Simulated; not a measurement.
# LiCuAuO2: convergence with k mesh

The system is LiCuAuO2.

```
CELL_PARAMETERS angstrom
1.63720 0.94524 6.41882
-1.63720 0.94524 6.41882
0.00000 -1.89048 6.41882
ATOMIC_POSITIONS crystal
Au 0.99377 0.98578 0.99935
Cu 0.52419 0.49728 0.52097
O 0.09246 0.09039 0.11492
O 0.88850 0.88906 0.87051
Li 0.73856 0.77842 0.75586
```

The cell comes from a database or a generator and needn't be the stable form of this composition.

The cell isn't the ideal one: atoms moved at random, drawn with an rms of 0.05 Å.

| Property | Result |
| --- | --- |
| Program | unnamed code |
| Task | convergence study |
| Functional | PBE |
| Potentials or basis | built-in PAW |
| Cutoff | 420 eV (not typed: the program's choice for these potentials) |
| k mesh | 3 × 3 × 3 |
| Occupations | methfessel-paxton, width 0.05 eV |
| Spin | no spin polarisation |

These are the settings of the first run; the series varies k mesh, with any setting tied to it.

Hardware: 2 threads of Arm Neoverse V2, with other jobs on the host.

Question: The values tried are 3 × 3 × 3, 4 × 4 × 4, 5 × 5 × 5, 7 × 7 × 7, 8 × 8 × 8, 11 × 11 × 11, 13 × 13 × 13, 15 × 15 × 15, loosest first. From which on does the energy stay within 1 meV/atom of the tightest run that finished?

Answer: From 7 × 7 × 7 on.

```
      k mesh  energy less the tightest run, at zero smearing (meV/atom)  pressure (GPa)  largest force (eV/Å)  SCF cycles  CPU time (s)  peak memory (GiB)
   3 × 3 × 3                                                     -44.47           -2.30                 0.999          13           3.3               0.32
   4 × 4 × 4                                                       6.10           -0.13                 1.066          12             6               0.34
   5 × 5 × 5                                                      -3.40           -0.91                 1.046          10           9.8               0.37
   7 × 7 × 7                                                      -0.38           -0.84                 1.055          11            27                0.5
   8 × 8 × 8                                                      -0.18           -0.77                 1.057          10            35               0.61
11 × 11 × 11                                                      -0.11           -0.78                 1.055          12           100                1.1
13 × 13 × 13                                                      -0.06           -0.78                 1.056          12           170                1.6
15 × 15 × 15                                                       0.00           -0.77                 1.055          12           270                2.3
```

Against the tightest run, the pressure stays within 0.1 GPa from 7 × 7 × 7 on; the largest force stays within 0.005 eV/Å from 7 × 7 × 7 on. Meshes of other sizes hit other points, so gaps and Fermi surfaces needn't settle smoothly. The tightest run that finished is the yardstick and may itself not be fully converged.

Caveat, for the tightest run too: the pressure holds a Pulay correction of +0.5 GPa for the finite cutoff; an odd number of electrons without spin polarisation forces a metal; a magnetic or distorted state may lie lower; the run has no spin polarisation; semilocal functionals often make such compounds metallic where correlation or magnetic order opens a gap, which also shifts bond lengths. Spin-orbit coupling is left out, which matters for the levels of Au.
